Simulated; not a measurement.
# C₂H₇AlSi: a spread of methods and bases

How do the results and run time of C₂H₇AlSi respond when the settings are drawn wide?

Program: an electronic-structure code, Gaussian basis. Level of theory: the settings change from run to run. These are calculated values, not measurements.

## 1. The relaxed structure

The geometry comes from an earlier relaxation with PBE0-D4 in a triple-zeta def2 set; it is a stationary point, not always the lowest conformer.

SMILES `[CH2]1C[SiH2][AlH]1`, 11 atoms, charge 0, spin multiplicity 1.

Atoms are counted from 1 here; the program's logs count them from 0.

Bond lengths: C1–C2 1.554 Å, C1–Al4 1.979 Å, C1–H5 1.093 Å, C1–H6 1.099 Å, C2–Si3 1.920 Å, C2–H7 1.096 Å, C2–H8 1.094 Å, Si3–Al4 2.424 Å, Si3–H9 1.492 Å, Si3–H10 1.495 Å, Al4–H11 1.593 Å. Angles: C2–C1–Al4 96.9°, C2–C1–H5 114.0°, C2–C1–H6 109.7°, Al4–C1–H5 122.2°, Al4–C1–H6 107.2°, H5–C1–H6 106.2°, C1–C2–Si3 104.4°, C1–C2–H7 109.9°, C1–C2–H8 113.6°, Si3–C2–H7 107.0°, Si3–C2–H8 114.9°, H7–C2–H8 106.8°, C2–Si3–Al4 74.5°, C2–Si3–H9 115.5°, C2–Si3–H10 110.7°, Al4–Si3–H9 129.9°, Al4–Si3–H10 114.6°, H9–Si3–H10 107.1° and more.

Coordinates:

```xyz
11
C2H7AlSi
C    -1.0473    0.6138   -0.2845
C     0.4514    0.5719   -0.6943
Si    1.2679   -0.5912    0.5971
Al   -1.0932   -1.1405    0.6299
H    -1.7251    0.8614   -1.1051
H    -1.1997    1.3849    0.4831
H     0.5576    0.0903   -1.6728
H     0.9106    1.5615   -0.7779
H     2.4287   -1.3863    0.1015
H     1.7419    0.1857    1.7828
H    -2.2275   -2.2085    0.9609
```

## 2. wB97M-V/cc-pVDZ

Options: charge +1, multiplicity 2.

The input, in.yaml:

```yaml
crystal:
  periodic: [false, false, false]
  atoms:
    - {symbol: C, position_ang: [-1.047340, 0.613770, -0.284484]}
    - {symbol: C, position_ang: [0.451382, 0.571916, -0.694336]}
    - {symbol: Si, position_ang: [1.267946, -0.591158, 0.597129]}
    - {symbol: Al, position_ang: [-1.093179, -1.140494, 0.629880]}
    - {symbol: H, position_ang: [-1.725099, 0.861424, -1.105085]}
    - {symbol: H, position_ang: [-1.199745, 1.384937, 0.483142]}
    - {symbol: H, position_ang: [0.557552, 0.090327, -1.672767]}
    - {symbol: H, position_ang: [0.910595, 1.561476, -0.777913]}
    - {symbol: H, position_ang: [2.428682, -1.386324, 0.101547]}
    - {symbol: H, position_ang: [1.741916, 0.185682, 1.782809]}
    - {symbol: H, position_ang: [-2.227511, -2.208455, 0.960877]}
basis:
  gaussian: {orbitals: cc-pVDZ}
total_charge: 1
magnetization: {spin_polarized: true, initial_magnetization: 1}
hamiltonian: {xc: {name: wB97M-V}}
```

On the command line:

```console
$ dft run in.yaml --threads 2 --pin off --events-out ev --progress --plain --max-ram 4352MiB
```

What it wrote, cut to the lines that bear on the results:

```text
Functional definition: wB97M-V
  name "wB97M-V"
  cite "Mardirossian & Head-Gordon, J. Chem. Phys. 144, 214110 (2016) doi:10.1063/1.4952647"
  cite "Becke, J. Chem. Phys. 107, 8554 (1997) doi:10.1063/1.475007"
  cite "Vydrov & Van Voorhis, J. Chem. Phys. 133, 244103 (2010) doi:10.1063/1.3521275"
  # Of w^i u^j: cxij and so on, Table III.
[...]
  gx(w, u) = 1 - cx + cx01*u + cx10*w
  gss(w, u) = css00 + css04*u^4 + css10*w + css20*w^2 + css43*w^4*u^3
  gos(w, u) = cos00 + cos10*w + (cos20 + cos21*u)*w^2 + (cos60 + cos61*u)*w^6
[...]
      + integral(e_c_pw_mod_opposite_spin*gos(b97_w_opposite, b97_u_opposite)) + vv10(b, c)
928 factors; integrals over basis functions are off by at most 1.2e-3 eV
346 factors; integrals over basis functions are off by at most 8.5e-6 eV
[...]
mean field -16650.24228585 eV, -611.8851180653 hartree, gradient 1.1e-5 eV, S^2 0.752991; 2 other end points of the search recorded, 0 dependent functions left out
reference -16650.24233794 eV, -611.8851199798 hartree; 23, 22 occupied and 76, 77 virtual orbitals, 928 factors
Total energy: -16650.24233794 eV, -611.8851199798 hartree
```

It took 16 s on 2 threads of AMD EPYC 9R14, shared host; peak memory 0.5 GiB.

⟨S²⟩ 0.753.

## 3. RPBE/def2-mTZVPP

Set apart from the defaults: atoms shaken by 0.08 Å.

The input, in.yaml:

```yaml
crystal:
  periodic: [false, false, false]
  atoms:
    - {symbol: C, position_ang: [-0.910198, 0.668366, -0.331414]}
    - {symbol: C, position_ang: [0.487402, 0.578067, -0.520496]}
    - {symbol: Si, position_ang: [1.253964, -0.634113, 0.638837]}
    - {symbol: Al, position_ang: [-1.019890, -1.100234, 0.620599]}
    - {symbol: H, position_ang: [-1.586761, 0.972204, -1.179227]}
    - {symbol: H, position_ang: [-1.274946, 1.288408, 0.463078]}
    - {symbol: H, position_ang: [0.416211, 0.273143, -1.678516]}
    - {symbol: H, position_ang: [0.957630, 1.410290, -0.682386]}
    - {symbol: H, position_ang: [2.430726, -1.279792, 0.219359]}
    - {symbol: H, position_ang: [1.675449, 0.180473, 1.865769]}
    - {symbol: H, position_ang: [-2.269206, -2.317950, 1.028883]}
basis:
  gaussian: {orbitals: def2-mTZVPP}
hamiltonian: {xc: {name: RPBE}}
```

The command is unchanged.

What it wrote:

```text
Functional definition: RPBE
  name "RPBE"
  cite "Hammer, Hansen & Nørskov, Phys. Rev. B 59, 7413 (1999) doi:10.1103/PhysRevB.59.7413"
  cite "Perdew, Burke & Ernzerhof, Phys. Rev. Lett. 77, 3865 (1996) doi:10.1103/PhysRevLett.77.3865"
  parameter kappa = 0.804
  parameter beta = 0.06672455060314922
  exchange = rpbe_x(kappa = kappa, mu = beta*pi^2/3)
  correlation = pbe_c(beta = beta)
1249 factors; their error is unknown
mean field evaluation 1: about -16643.1713 eV, gradient 8.2e1 eV
mean field evaluation 2: about -16519.9972 eV, gradient 1.8e2 eV
mean field evaluation 4: about -16659.2157 eV, gradient 1.0e1 eV
mean field evaluation 8: about -16659.7410 eV, gradient 2.4e-1 eV
mean field evaluation 16: about -16659.7076 eV, gradient 3.3e-4 eV
mean field -16659.70760152 eV, -612.2329620003 hartree, gradient 5.3e-5 eV, S^2 0.000000; 0 other end points of the search recorded, 0 dependent functions left out
reference -16659.70764915 eV, -612.2329637509 hartree; 23, 23 occupied and 99, 99 virtual orbitals, 1249 factors
Total energy: -16659.70764915 eV, -612.2329637509 hartree
```

It took 1.1 s on 2 threads of AMD EPYC 9R14, shared host.

## 4. BHLYP/def2-TZVP

Set apart from the defaults: coordinates scaled by 1.25, high accuracy.

The input, in.yaml:

```yaml
crystal:
  periodic: [false, false, false]
  atoms:
    - {symbol: C, position_ang: [-1.309175, 0.767212, -0.355605]}
    - {symbol: C, position_ang: [0.564228, 0.714895, -0.867920]}
    - {symbol: Si, position_ang: [1.584933, -0.738948, 0.746412]}
    - {symbol: Al, position_ang: [-1.366474, -1.425618, 0.787351]}
    - {symbol: H, position_ang: [-2.156373, 1.076780, -1.381357]}
    - {symbol: H, position_ang: [-1.499681, 1.731171, 0.603928]}
    - {symbol: H, position_ang: [0.696941, 0.112909, -2.090958]}
    - {symbol: H, position_ang: [1.138244, 1.951845, -0.972392]}
    - {symbol: H, position_ang: [3.035853, -1.732905, 0.126934]}
    - {symbol: H, position_ang: [2.177395, 0.232102, 2.228512]}
    - {symbol: H, position_ang: [-2.784389, -2.760569, 1.201096]}
basis:
  gaussian: {orbitals: def2-TZVP}
hamiltonian: {xc: {name: BHLYP}}
accuracy: high
output: {forces: true}
```

Launched as before.

What it wrote, cut to the lines that bear on the results:

```text
Functional definition: BHLYP
  name "BHLYP"
  cite "Becke, J. Chem. Phys. 98, 1372 (1993) doi:10.1063/1.464304"
  cite "Becke, Phys. Rev. A 38, 3098 (1988) doi:10.1103/PhysRevA.38.3098"
  cite "Lee, Yang & Parr, Phys. Rev. B 37, 785 (1988) doi:10.1103/PhysRevB.37.785"
[...]
3368 factors; integrals over basis functions are off by at most 1.2e-8 eV
[...]
mean field -16651.47231142 eV, -611.9303206713 hartree, gradient 5.3e-8 eV, S^2 0.000000; 0 other end points of the search recorded, 0 dependent functions left out
[...]
reference -16651.47234882 eV, -611.9303220457 hartree; 23, 23 occupied and 155, 155 virtual orbitals, 3368 factors
Total energy: -16651.47234882 eV, -611.9303220457 hartree
Atom 0 at    -1.309175     0.767212    -0.355605 Å, force     0.368525     1.706346     0.028625 eV/Å
Atom 1 at     0.564228     0.714895    -0.867920 Å, force    -0.114386     0.595723    -1.524051 eV/Å
Atom 2 at     1.584933    -0.738948     0.746412 Å, force     0.073450     1.390092    -0.477801 eV/Å
Atom 3 at    -1.366474    -1.425618     0.787351 Å, force     0.029173     1.063524    -0.809014 eV/Å
Atom 4 at    -2.156373     1.076780    -1.381357 Å, force     3.083842    -1.179013     3.463111 eV/Å
Atom 5 at    -1.499681     1.731171     0.603928 Å, force     0.814058    -3.214627    -3.330046 eV/Å
Atom 6 at     0.696941     0.112909    -2.090958 Å, force    -0.607758     2.062308     4.219291 eV/Å
Atom 7 at     1.138244     1.951845    -0.972392 Å, force    -2.113347    -4.268873     0.495874 eV/Å
Atom 8 at     3.035853    -1.732905     0.126934 Å, force    -2.490614     1.734475     1.027119 eV/Å
Atom 9 at     2.177395     0.232102     2.228512 Å, force    -0.932319    -1.658202    -2.566341 eV/Å
Atom 10 at    -2.784389    -2.760569     1.201096 Å, force     1.889376     1.768248    -0.526766 eV/Å
Dipole moment:    -0.231909    -0.163410     0.054810 e Å
```

Run time: 13 s. Hardware: 2 threads of AMD EPYC 9R14, shared host; peak memory 0.91 GiB.

Largest force 4.789 eV/Å, dipole 1.39 D.

## 5. PBE-QIDH/def2-TZVPP

Set apart from the defaults: charge -1, multiplicity 2, atoms shaken by 0.15 Å, a point charge of 1.00 e beside it.

The input, in.yaml:

```yaml
crystal:
  periodic: [false, false, false]
  atoms:
    - {symbol: C, position_ang: [-0.992238, 0.659901, -0.070406]}
    - {symbol: C, position_ang: [0.579065, 0.528294, -0.305068]}
    - {symbol: Si, position_ang: [1.204079, -0.589539, 0.824786]}
    - {symbol: Al, position_ang: [-1.380284, -0.911999, 0.573947]}
    - {symbol: H, position_ang: [-1.921707, 1.242788, -1.384155]}
    - {symbol: H, position_ang: [-1.094310, 1.475159, 0.510831]}
    - {symbol: H, position_ang: [0.263428, 0.056502, -1.648051]}
    - {symbol: H, position_ang: [0.907964, 1.477891, -0.996129]}
    - {symbol: H, position_ang: [2.129558, -1.331621, -0.166099]}
    - {symbol: H, position_ang: [1.763470, 0.310466, 1.914551]}
    - {symbol: H, position_ang: [-2.164706, -2.328926, 0.701844]}
basis:
  gaussian: {orbitals: def2-TZVPP, point_charges: [{charge: 1.00, position_ang: [4.695, 0.524, 0.554]}]}
total_charge: -1
magnetization: {spin_polarized: true, initial_magnetization: 1}
hamiltonian: {xc: {name: PBE-QIDH}}
```

The command is unchanged.

What it wrote, cut to the lines that bear on the results:

```text
Functional definition: PBE-QIDH
  name "PBE-QIDH"
  cite "Brémond, Sancho-García, Pérez-Jiménez & Adamo, J. Chem. Phys. 141, 031101 (2014) doi:10.1063/1.4890314"
  cite "Perdew, Burke & Ernzerhof, Phys. Rev. Lett. 77, 3865 (1996) doi:10.1103/PhysRevLett.77.3865"
[...]
1411 factors; integrals over basis functions are off by at most 1.3e-3 eV
[...]
mean field -16640.06340771 eV, -611.5110511931 hartree, gradient 1.0e-5 eV, S^2 0.825440; 4 other end points of the search recorded, 0 dependent functions left out
12 core orbitals not correlated: weight in the atoms' cores, before any rotation towards them, 1.000 or more for the frozen orbitals, at most 0.000 for the correlated occupied ones
reference -16640.06342340 eV, -611.5110517700 hartree; 12, 11 occupied and 220, 221 virtual orbitals, 1411 factors
second order -18.45368065 eV of doubles, -0.00000000 eV of singles
Total energy: -16646.21465029 eV, -611.7371051885 hartree
```

Wall time 17 s (2 threads of AMD EPYC 9R14, shared host); peak memory 0.79 GiB.

⟨S²⟩ 0.825.

## 6. B3LYP/def2-TZVPP

Options: charge +1, multiplicity 2, coordinates scaled by 1.05.

The input, in.yaml:

```yaml
crystal:
  periodic: [false, false, false]
  atoms:
    - {symbol: C, position_ang: [-1.099707, 0.644458, -0.298708]}
    - {symbol: C, position_ang: [0.473951, 0.600512, -0.729053]}
    - {symbol: Si, position_ang: [1.331343, -0.620716, 0.626986]}
    - {symbol: Al, position_ang: [-1.147838, -1.197519, 0.661374]}
    - {symbol: H, position_ang: [-1.811353, 0.904496, -1.160340]}
    - {symbol: H, position_ang: [-1.259732, 1.454183, 0.507299]}
    - {symbol: H, position_ang: [0.585430, 0.094843, -1.756405]}
    - {symbol: H, position_ang: [0.956125, 1.639550, -0.816809]}
    - {symbol: H, position_ang: [2.550116, -1.455640, 0.106625]}
    - {symbol: H, position_ang: [1.829012, 0.194966, 1.871950]}
    - {symbol: H, position_ang: [-2.338887, -2.318878, 1.008921]}
basis:
  gaussian: {orbitals: def2-TZVPP}
total_charge: 1
magnetization: {spin_polarized: true, initial_magnetization: 1}
hamiltonian: {xc: {name: B3LYP}}
```

Launched as before.

What it wrote, cut to the lines that bear on the results:

```text
Functional definition: B3LYP
  name "B3LYP"
  cite "Stephens, Devlin, Chabalowski & Frisch, J. Phys. Chem. 98, 11623 (1994) doi:10.1021/j100096a001"
  cite "Becke, Phys. Rev. A 38, 3098 (1988) doi:10.1103/PhysRevA.38.3098"
  cite "Lee, Yang & Parr, Phys. Rev. B 37, 785 (1988) doi:10.1103/PhysRevB.37.785"
  cite "Vosko, Wilk & Nusair, Can. J. Phys. 58, 1200 (1980) doi:10.1139/p80-159"
[...]
1357 factors; their error is unknown
[...]
mean field -16655.18758232 eV, -612.0668543588 hartree, gradient 2.1e-5 eV, S^2 0.755008; 3 other end points of the search recorded, 0 dependent functions left out
reference -16655.18787968 eV, -612.0668652864 hartree; 23, 22 occupied and 221, 222 virtual orbitals, 1357 factors
Total energy: -16655.18787968 eV, -612.0668652864 hartree
```

It took 11 s on 2 threads of AMD EPYC 9R14, shared host; peak memory 0.82 GiB.

⟨S²⟩ 0.755.

(Continued in part 2 of 2.)
